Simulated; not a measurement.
# C₆H₁₀O₂Zn: single points with varied inputs, part 2 of 2

Gaussian basis; the settings change from run to run.

## 8. PBE0/cc-pVTZ-DK

Set apart from the defaults: a grid of angular degree 11, D3(BJ) with three-body dispersion.

The input, in.yaml:

```yaml
crystal:
  periodic: [false, false, false]
  atoms:
    - {symbol: C, position_ang: [2.516124, 1.089874, -1.094729]}
    - {symbol: C, position_ang: [1.244249, 0.514470, -0.549306]}
    - {symbol: C, position_ang: [0.422767, 1.313454, 0.252014]}
    - {symbol: C, position_ang: [-0.785971, 0.904719, 0.824037]}
    - {symbol: C, position_ang: [-1.562061, 1.873789, 1.663576]}
    - {symbol: O, position_ang: [-1.308458, -0.243327, 0.698098]}
    - {symbol: Zn, position_ang: [-0.554868, -1.728525, -0.328969]}
    - {symbol: C, position_ang: [-1.142330, -3.550387, -0.679200]}
    - {symbol: O, position_ang: [1.011506, -0.689168, -0.871733]}
    - {symbol: H, position_ang: [2.674058, 2.123180, -0.790119]}
    - {symbol: H, position_ang: [3.356463, 0.477830, -0.758632]}
    - {symbol: H, position_ang: [2.494526, 1.030400, -2.185508]}
    - {symbol: H, position_ang: [0.747933, 2.326043, 0.444959]}
    - {symbol: H, position_ang: [-1.075400, 2.844614, 1.742502]}
    - {symbol: H, position_ang: [-1.696971, 1.450981, 2.662034]}
    - {symbol: H, position_ang: [-2.558479, 1.999090, 1.233058]}
    - {symbol: H, position_ang: [-1.682767, -3.601715, -1.627550]}
    - {symbol: H, position_ang: [-1.810117, -3.905181, 0.108204]}
    - {symbol: H, position_ang: [-0.290213, -4.230143, -0.742734]}
basis:
  gaussian: {orbitals: cc-pVTZ-DK, final_grid: {core_spheres: 5, valence_spheres: 4, degree: 11}}
hamiltonian: {xc: {name: PBE0}, dispersion: d3bjatm}
output: {forces: true}
```

Run with:

```sh
$ dft run in.yaml --threads 4 --pin off --events-out ev --progress --plain --max-ram 46080MiB --backend cuda --devices 0, --max-vram 37GiB
```

What it wrote, cut to the lines that bear on the results:

```text
Functional definition: PBE0
  name "PBE0"
  cite "Adamo & Barone, J. Chem. Phys. 110, 6158 (1999) doi:10.1063/1.478522"
  cite "Perdew, Burke & Ernzerhof, Phys. Rev. Lett. 77, 3865 (1996) doi:10.1103/PhysRevLett.77.3865"
  parent pbe
[...]
2619 factors; their error is unknown
[...]
mean field -59340.58671537 eV, -2180.7263392954 hartree, gradient 4.1e-5 eV, S^2 0.000000; 0 other end points of the search recorded, 0 dependent functions left out
[...]
reference -59340.58674525 eV, -2180.7263403937 hartree; 46, 46 occupied and 402, 402 virtual orbitals, 2619 factors
Total energy: -59340.98285495 eV, -2180.7408971567 hartree
Relativity: scalar
Atom 0 at     2.516124     1.089874    -1.094729 Å, force    -0.209023    -0.142243     0.067498 eV/Å
Atom 1 at     1.244249     0.514470    -0.549306 Å, force     0.043949    -0.040084    -0.048702 eV/Å
[...]
Atom 9 at     2.674058     2.123180    -0.790119 Å, force     0.008023    -0.034412    -0.016714 eV/Å
Atom 10 at     3.356463     0.477830    -0.758632 Å, force     0.063692     0.033480    -0.001301 eV/Å
Atom 11 at     2.494526     1.030400    -2.185508 Å, force     0.043695     0.045879    -0.033213 eV/Å
Atom 12 at     0.747933     2.326043     0.444959 Å, force     0.013347     0.037617     0.009204 eV/Å
Atom 13 at    -1.075400     2.844614     1.742502 Å, force    -0.026555    -0.029822     0.007793 eV/Å
Atom 14 at    -1.696971     1.450981     2.662034 Å, force    -0.011800     0.047660     0.050820 eV/Å
Atom 15 at    -2.558479     1.999090     1.233058 Å, force    -0.030603     0.060755     0.022453 eV/Å
Atom 16 at    -1.682767    -3.601715    -1.627550 Å, force    -0.027264    -0.068973    -0.097970 eV/Å
Atom 17 at    -1.810117    -3.905181     0.108204 Å, force     0.023584     0.014446    -0.053863 eV/Å
Atom 18 at    -0.290213    -4.230143    -0.742734 Å, force    -0.017298     0.006047     0.060169 eV/Å
Dipole moment:     0.181752     0.568915     0.105276 e Å
```

Run time: 5.5 s. Hardware: 1 × H100 (card shared with other runs) with 4 threads of AMD EPYC 7R13, shared host.

Largest force 0.375 eV/Å, dipole 2.91 D.

## 9. B3LYP/def2-TZVP

This run has coordinates scaled by 0.96, a point charge of -1.00 e beside it.

The input, in.yaml:

```yaml
crystal:
  periodic: [false, false, false]
  atoms:
    - {symbol: C, position_ang: [2.415479, 1.046279, -1.050939]}
    - {symbol: C, position_ang: [1.194479, 0.493892, -0.527334]}
    - {symbol: C, position_ang: [0.405856, 1.260916, 0.241934]}
    - {symbol: C, position_ang: [-0.754532, 0.868530, 0.791075]}
    - {symbol: C, position_ang: [-1.499578, 1.798838, 1.597033]}
    - {symbol: O, position_ang: [-1.256119, -0.233594, 0.670174]}
    - {symbol: Zn, position_ang: [-0.532674, -1.659384, -0.315811]}
    - {symbol: C, position_ang: [-1.096637, -3.408371, -0.652032]}
    - {symbol: O, position_ang: [0.971046, -0.661601, -0.836864]}
    - {symbol: H, position_ang: [2.567096, 2.038253, -0.758515]}
    - {symbol: H, position_ang: [3.222205, 0.458717, -0.728287]}
    - {symbol: H, position_ang: [2.394745, 0.989184, -2.098088]}
    - {symbol: H, position_ang: [0.718016, 2.233001, 0.427160]}
    - {symbol: H, position_ang: [-1.032384, 2.730829, 1.672802]}
    - {symbol: H, position_ang: [-1.629093, 1.392942, 2.555553]}
    - {symbol: H, position_ang: [-2.456140, 1.919126, 1.183736]}
    - {symbol: H, position_ang: [-1.615456, -3.457647, -1.562448]}
    - {symbol: H, position_ang: [-1.737713, -3.748974, 0.103875]}
    - {symbol: H, position_ang: [-0.278604, -4.060937, -0.713025]}
basis:
  gaussian: {orbitals: def2-TZVP, point_charges: [{charge: -1.00, position_ang: [8.019, 0.723, -0.667]}]}
hamiltonian: {xc: {name: B3LYP}}
output: {forces: true}
```

Launched as before.

What it wrote, cut to the lines that bear on the results:

```text
Functional definition: B3LYP
  name "B3LYP"
  cite "Stephens, Devlin, Chabalowski & Frisch, J. Phys. Chem. 98, 11623 (1994) doi:10.1021/j100096a001"
  cite "Becke, Phys. Rev. A 38, 3098 (1988) doi:10.1103/PhysRevA.38.3098"
  cite "Lee, Yang & Parr, Phys. Rev. B 37, 785 (1988) doi:10.1103/PhysRevB.37.785"
  cite "Vosko, Wilk & Nusair, Can. J. Phys. 58, 1200 (1980) doi:10.1139/p80-159"
[...]
2347 factors; their error is unknown
[...]
mean field -58905.19459841 eV, -2164.7259741166 hartree, gradient 2.1e-5 eV, S^2 0.000000; 0 other end points of the search recorded, 0 dependent functions left out
[...]
reference -58905.19496333 eV, -2164.7259875273 hartree; 46, 46 occupied and 310, 310 virtual orbitals, 2347 factors
Total energy: -58905.19496333 eV, -2164.7259875273 hartree
Atom 0 at     2.415479     1.046279    -1.050939 Å, force     0.466425     0.404469    -0.102593 eV/Å
[...]
Atom 9 at     2.567096     2.038253    -0.758515 Å, force     0.368188     1.544512     0.404893 eV/Å
Atom 10 at     3.222205     0.458717    -0.728287 Å, force     1.366148    -0.837554     0.433626 eV/Å
Atom 11 at     2.394745     0.989184    -2.098088 Å, force     0.068103    -0.083400    -1.648543 eV/Å
Atom 12 at     0.718016     2.233001     0.427160 Å, force     0.524349     1.564865     0.302571 eV/Å
Atom 13 at    -1.032384     2.730829     1.672802 Å, force     0.664516     1.506836     0.183445 eV/Å
Atom 14 at    -1.629093     1.392942     2.555553 Å, force    -0.242313    -0.578368     1.538641 eV/Å
Atom 15 at    -2.456140     1.919126     1.183736 Å, force    -1.537779     0.238081    -0.597315 eV/Å
Atom 16 at    -1.615456    -3.457647    -1.562448 Å, force    -0.816293    -0.114193    -1.421826 eV/Å
Atom 17 at    -1.737713    -3.748974     0.103875 Å, force    -1.017765    -0.574474     1.166793 eV/Å
Atom 18 at    -0.278604    -4.060937    -0.713025 Å, force     1.263605    -1.026345    -0.104156 eV/Å
Dipole moment:     0.436889     0.623266     0.060040 e Å
```

Wall time 5.5 s (1 × H100 (card shared with other runs) with 4 threads of AMD EPYC 7R13, shared host).

Largest force 4.236 eV/Å, dipole 3.67 D.

## 10. B97/STO-3G

This run has multiplicity 3, restricted open-shell orbitals, a grid of angular degree 47, the search for lower states set to full.

The input, in.yaml:

```yaml
crystal:
  periodic: [false, false, false]
  atoms:
    - {symbol: C, position_ang: [2.516124, 1.089874, -1.094729]}
    - {symbol: C, position_ang: [1.244249, 0.514470, -0.549306]}
    - {symbol: C, position_ang: [0.422767, 1.313454, 0.252014]}
    - {symbol: C, position_ang: [-0.785971, 0.904719, 0.824037]}
    - {symbol: C, position_ang: [-1.562061, 1.873789, 1.663576]}
    - {symbol: O, position_ang: [-1.308458, -0.243327, 0.698098]}
    - {symbol: Zn, position_ang: [-0.554868, -1.728525, -0.328969]}
    - {symbol: C, position_ang: [-1.142330, -3.550387, -0.679200]}
    - {symbol: O, position_ang: [1.011506, -0.689168, -0.871733]}
    - {symbol: H, position_ang: [2.674058, 2.123180, -0.790119]}
    - {symbol: H, position_ang: [3.356463, 0.477830, -0.758632]}
    - {symbol: H, position_ang: [2.494526, 1.030400, -2.185508]}
    - {symbol: H, position_ang: [0.747933, 2.326043, 0.444959]}
    - {symbol: H, position_ang: [-1.075400, 2.844614, 1.742502]}
    - {symbol: H, position_ang: [-1.696971, 1.450981, 2.662034]}
    - {symbol: H, position_ang: [-2.558479, 1.999090, 1.233058]}
    - {symbol: H, position_ang: [-1.682767, -3.601715, -1.627550]}
    - {symbol: H, position_ang: [-1.810117, -3.905181, 0.108204]}
    - {symbol: H, position_ang: [-0.290213, -4.230143, -0.742734]}
basis:
  gaussian: {orbitals: STO-3G, final_grid: {core_spheres: 20, valence_spheres: 16, degree: 47}}
magnetization: {spin_polarized: false, initial_magnetization: 2}
hamiltonian: {xc: {name: B97}}
scf: {lower_state_search: full}
```

Run with:

```sh
$ dft run in.yaml --threads 4 --pin off --events-out ev --progress --plain --max-ram 46080MiB --backend cpu
```

What it wrote, cut to the lines that bear on the results:

```text
Functional definition: B97
  name "B97"
  cite "Becke, J. Chem. Phys. 107, 8554 (1997) doi:10.1063/1.475007"
[...]
      + integral(e_c_pw_opposite_spin*poly(b97_u_opposite, cos0, cos1, cos2))
876 factors; integrals over basis functions are off by at most 5.7e-4 eV
[...]
mean field -58196.08941619 eV, -2138.6668393189 hartree, gradient 2.5e-6 eV, S^2 2.000000; 18 other end points of the search recorded, 0 dependent functions left out
reference -58196.08943951 eV, -2138.6668401760 hartree; 47, 45 occupied and 21, 23 virtual orbitals, 876 factors
Total energy: -58196.08943951 eV, -2138.6668401760 hartree
```

Wall time 1.7 min (4 threads of AMD EPYC 7R13, shared host).

## 11. The runs in one table

```
                level  charge  multiplicity              geometry  functions  energy (eV)     time
        wPBEh/pcseg-2       0             1               relaxed        436   -58887.636    7.5 s
B2GP-PLYP/def2-mTZVPP       0             1               relaxed        245   -58880.855  1.9 min
    wB97X/aug-cc-pVDZ       0             1               relaxed        333   -58901.522     12 s
      RPBE/cc-pVTZ-DK       0             1                shaken        448   -59355.516    6.5 s
      PBE0/def2-mTZVP       0             1               relaxed        225   -58885.252    4.5 s
    CAM-B3LYP/pcseg-2       0             1                shaken        436   -58890.788    5.5 s
      PBE0/cc-pVTZ-DK       0             1               relaxed        448   -59340.983    5.5 s
      B3LYP/def2-TZVP       0             1  scaled, point charge        356   -58905.195    5.5 s
           B97/STO-3G       0             3               relaxed         68   -58196.089  1.7 min
```

## 12. What came out

What follows sums up all 2 parts.

| quantity | value |
| --- | --- |
| runs | 9 |
| quickest | PBE0/def2-mTZVP, 4.5 s |
| slowest | B2GP-PLYP/def2-mTZVPP, 1.9 min |
| spread of total energies, same state and geometry | 460.1 eV |
| dipole, same state and geometry | 2.91 to 3.16 D |

Run time spans a factor of 25, from PBE0/def2-mTZVP to B2GP-PLYP/def2-mTZVPP. The jobs differ in tasks and options as well as level. The totals spread over 460 eV; they can't be compared across methods or bases. Some of these runs are scalar-relativistic and others not, which shifts the totals of all-electron atoms past neon by several eV an atom and more; core potentials, where a basis has them, take the core out of the total altogether. At the PBE0-D4/def2-TZVP geometry and in the same state, the sound runs without point charges leave forces up to 0.48 eV/Å (wB97X/aug-cc-pVDZ), against 13.2 eV/Å where the atoms were moved. At that geometry and state the dipole changes by 8 % between the lowest and highest value.
